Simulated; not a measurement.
# CH₃Ge (doublet): correlated methods under varied settings at a displaced geometry (v1)

What do other methods and options give for CH₃Ge (doublet) at this geometry, and how long do they take?

The runs use an electronic-structure code, Gaussian basis; the settings change from run to run.

26 further runs of the same task are left out: 1 for a known fault of the program, 10 that didn't finish, 15 set aside as unsound or not needed.

## 1. The geometry

The geometry is a PBE0/def2-TZVP stationary point (not a proven minimum) with its atoms shifted at random (size 0.040 Å). No spin-orbit coupling is included. The filled d shell of Ge may be among the frozen orbitals whatever the setting's name suggests; the logs give the count.

5 atoms, charge 0, spin multiplicity 2.

Atoms are counted from 1 here; the program's logs count them from 0.

Bond lengths: Ge1–C2 2.001 Å, C2–H3 1.068 Å, C2–H4 1.073 Å, C2–H5 1.074 Å. Angles: Ge1–C2–H3 107.8°, Ge1–C2–H4 114.3°, Ge1–C2–H5 118.2°, H3–C2–H4 100.2°, H3–C2–H5 102.4°, H4–C2–H5 111.4°.

## 2. BCCD on ROHF/cc-pVDZ

The input, in.yaml:

```yaml
crystal:
  periodic: [false, false, false]
  atoms:
    - {symbol: Ge, position_ang: [0.001387, 0.001981, 0.357726]}
    - {symbol: C, position_ang: [0.010771, -0.014162, -1.642739]}
    - {symbol: H, position_ang: [-1.002799, 0.045138, -1.974040]}
    - {symbol: H, position_ang: [0.408426, 0.876861, -2.089993]}
    - {symbol: H, position_ang: [0.366057, -0.896008, -2.141482]}
basis:
  gaussian: {orbitals: cc-pVDZ}
magnetization: {spin_polarized: false, initial_magnetization: 1}
correlation: {method: bccd, electrons: outside_noble_gas}
output: {forces: true}
```

Command:

```console
$ dft run in.yaml --threads 1 --pin off --events-out ev --progress --plain --max-ram 2393MiB
```

What it wrote, cut to the lines that bear on the results:

```text
Functional definition: HF
  name "HF"
  cite "Fock, Z. Phys. 61, 126 (1930) doi:10.1007/BF01340294"
  parent pbe
[...]
588 factors; integrals over basis functions are off by at most 1.1e-3 eV
[...]
mean field -57549.32781407 eV, -2114.8987888317 hartree, gradient 2.7e-6 eV, S^2 0.750000; 7 other end points of the search recorded, 0 dependent functions left out
[...]
determinant -57549.32781407 eV, -2114.8987888317 hartree, with singles and doubles -57555.89257269 eV, -2115.1400392612 hartree
determinant -57549.25291020 eV, -2114.8960361652 hartree, with singles and doubles -57555.81732282 eV, -2115.1372738795 hartree
determinant -57549.32781407 eV, -2114.8987888317 hartree, with singles and doubles -57555.89242700 eV, -2115.1400339071 hartree
determinant -57549.25291020 eV, -2114.8960361652 hartree, with singles and doubles -57555.81717114 eV, -2115.1372683052 hartree
15 core orbitals not correlated: weight in the atoms' cores, before any rotation towards them, 0.999 or more for the frozen orbitals, at most 0.000 for the correlated occupied ones
reference -57549.32781407 eV, -2114.8987888317 hartree; 6, 5 occupied and 35, 36 virtual orbitals, 588 factors
second order -5.63115053 eV of doubles, -0.05633234 eV of singles
cycle   1  -6.56058455 eV  change    4.0e-3 eV  update   2.7e-3
[...]
cycle  22  -6.55951008 eV  change   -2.8e-8 eV  update   2.8e-8
[...]
Total energy: -57555.88732415 eV, -2115.1398463811 hartree
Atom 0 at     0.001387     0.001981     0.357726 Å, force     0.011484    -0.041446     0.128599 eV/Å
Atom 1 at     0.010771    -0.014162    -1.642739 Å, force     0.117217     0.035029     0.693173 eV/Å
Atom 2 at    -1.002799     0.045138    -1.974040 Å, force    -1.877339     0.014440    -0.095499 eV/Å
Atom 3 at     0.408426     0.876861    -2.089993 Å, force     0.944907     0.923405    -0.379623 eV/Å
Atom 4 at     0.366057    -0.896008    -2.141482 Å, force     0.803731    -0.931428    -0.346650 eV/Å
Dipole moment:    -0.016134     0.005437    -0.157234 e Å
```

It took 9.5 s on 1 thread of Arm Neoverse V2, shared host.

From the report: correlation -6.5595 eV; largest double amplitude 0.06.

## 3. CCSD(T) on UHF/6-31G*

in.yaml: that of step 2 with these lines changed.

```diff
@@ -9,5 +9,5 @@
 basis:
-  gaussian: {orbitals: cc-pVDZ}
-magnetization: {spin_polarized: false, initial_magnetization: 1}
-correlation: {method: bccd, electrons: outside_noble_gas}
+  gaussian: {orbitals: "6-31G*", point_charges: [{charge: 0.50, position_ang: [3.034, 0.002, 0.652]}]}
+magnetization: {spin_polarized: true, initial_magnetization: 1}
+correlation: {method: ccsd_t, electrons: outside_noble_gas, diis_vectors: 4}
 output: {forces: true}
```

Launched as before.

What it wrote, cut to the lines that bear on the results:

```text
Functional definition: HF
  name "HF"
  cite "Fock, Z. Phys. 61, 126 (1930) doi:10.1007/BF01340294"
  parent pbe
[...]
548 factors; integrals over basis functions are off by at most 5.8e-4 eV
[...]
mean field -57542.65270587 eV, -2114.6534831300 hartree, gradient 1.8e-6 eV, S^2 0.761004; 11 other end points of the search recorded, 0 dependent functions left out
determinant -57542.65270587 eV, -2114.6534831300 hartree, with singles and doubles -57548.54581981 eV, -2114.8700510726 hartree
determinant -57542.29797623 eV, -2114.6404470559 hartree, with singles and doubles -57548.21151976 eV, -2114.8577657725 hartree
determinant -57540.32847299 eV, -2114.5680691469 hartree, with singles and doubles -57545.90027843 eV, -2114.7728292203 hartree
determinant -57540.24929419 eV, -2114.5651593798 hartree, with singles and doubles -57545.96328179 eV, -2114.7751445511 hartree
[...]
reference -57542.65270587 eV, -2114.6534831300 hartree; 6, 5 occupied and 35, 36 virtual orbitals, 548 factors
second order -5.06480855 eV of doubles, -0.00000000 eV of singles
cycle   1  -5.89303092 eV  change    3.0e-6 eV  update   2.4e-6
[...]
cycle  10  -5.89303018 eV  change   -3.1e-8 eV  update   1.4e-7
perturbative correction -0.15261630 eV, -0.0056085457 hartree
[...]
Total energy: -57548.69835236 eV, -2114.8756565405 hartree
Atom 0 at     0.001387     0.001981     0.357726 Å, force     0.572219    -0.044940     0.013244 eV/Å
Atom 1 at     0.010771    -0.014162    -1.642739 Å, force    -0.869170     0.134394     0.386602 eV/Å
Atom 2 at    -1.002799     0.045138    -1.974040 Å, force    -1.387509    -0.073766    -0.125012 eV/Å
Atom 3 at     0.408426     0.876861    -2.089993 Å, force     1.063194     0.674930    -0.162076 eV/Å
Atom 4 at     0.366057    -0.896008    -2.141482 Å, force     0.890635    -0.685491    -0.129425 eV/Å
Dipole moment:    -0.282343     0.002063    -0.307242 e Å
```

Wall time 10 s (1 thread of Arm Neoverse V2, shared host).

From the report: ⟨S²⟩ of the determinant 0.761 (pure doublet: 0.75); correlation -6.0456 eV; T1 0.013; largest double amplitude 0.06.

## 4. CCSDT(Q)/B/6-31G

in.yaml: that of step 3 with these lines changed.

```diff
@@ -9,5 +9,5 @@
 basis:
-  gaussian: {orbitals: "6-31G*", point_charges: [{charge: 0.50, position_ang: [3.034, 0.002, 0.652]}]}
+  gaussian: {orbitals: 6-31G}
 magnetization: {spin_polarized: true, initial_magnetization: 1}
-correlation: {method: ccsd_t, electrons: outside_noble_gas, diis_vectors: 4}
-output: {forces: true}
+hamiltonian: {xc: {name: PBE0}}
+correlation: {method: ccsdt_q_b, electrons: outside_noble_gas, diis_vectors: 1}
```

The command is unchanged.

What it wrote, cut to the lines that bear on the results:

```text
Functional definition: PBE0
  name "PBE0"
  cite "Adamo & Barone, J. Chem. Phys. 110, 6158 (1999) doi:10.1063/1.478522"
  cite "Perdew, Burke & Ernzerhof, Phys. Rev. Lett. 77, 3865 (1996) doi:10.1103/PhysRevLett.77.3865"
  parent pbe
[...]
803 factors; integrals over basis functions are off by at most 2.2e-7 eV
[...]
mean field -57584.22232687 eV, -2116.1811385245 hartree, gradient 4.0e-6 eV, S^2 0.751165; 2 other end points of the search recorded, 0 dependent functions left out
15 core orbitals not correlated: weight in the atoms' cores, before any rotation towards them, 0.997 or more for the frozen orbitals, at most 0.001 for the correlated occupied ones
reference -57540.54607248 eV, -2114.5760657806 hartree; 6, 5 occupied and 23, 24 virtual orbitals, 803 factors
second order -3.43646985 eV of doubles, -0.11673310 eV of singles
cycle   1  -3.90276072 eV  change   -3.6e-1 eV  update   6.4e-2
[...]
cycle 229  -4.22222685 eV  change    1.4e-7 eV  update   1.4e-6
perturbative correction -0.00539673 eV, -0.0001983261 hartree
Total energy: -57544.77369605 eV, -2114.7314280814 hartree
```

Run time: 71 s. Hardware: 1 thread of Arm Neoverse V2, shared host.

From the report: ⟨S²⟩ of the determinant 0.751 (pure doublet: 0.75); correlation -4.2276 eV; T1 0.013; largest double amplitude 0.06. The orbitals are Kohn-Sham ones, so correlation energy and T1 don't compare with those on Hartree-Fock orbitals.

## 5. All runs side by side

Where basis and cores are those of an earlier UCCSDT(Q)/cc-pVDZ run (-57556.0982 eV), and the state is the same kind, the miss against it is given.

```
                                        level         correlated  functions  energy (eV)  from UCCSDT(Q) (meV)   time
                         BCCD on ROHF/cc-pVDZ  outside noble gas         56  -57555.8873                 210.9  9.5 s
CCSD(T) on UHF/6-31G* (beside a point charge)  outside noble gas         56  -57548.6984                         10 s
          CCSDT(Q)/B/6-31G (on PBE0 orbitals)  outside noble gas         44  -57544.7737                         71 s
```

## 6. What came out

| quantity | value |
| --- | --- |
| runs | 3 |
| quickest | BCCD on ROHF/cc-pVDZ, 9.5 s |
| slowest | CCSDT(Q)/B/6-31G (on PBE0 orbitals), 71 s |

In words: Total energies in different bases, with other cores or another treatment of relativity can't be set against each other. CCSDT(Q)/B/6-31G (on PBE0 orbitals) took 7 times as long as BCCD on ROHF/cc-pVDZ; the jobs differ in more than the method.
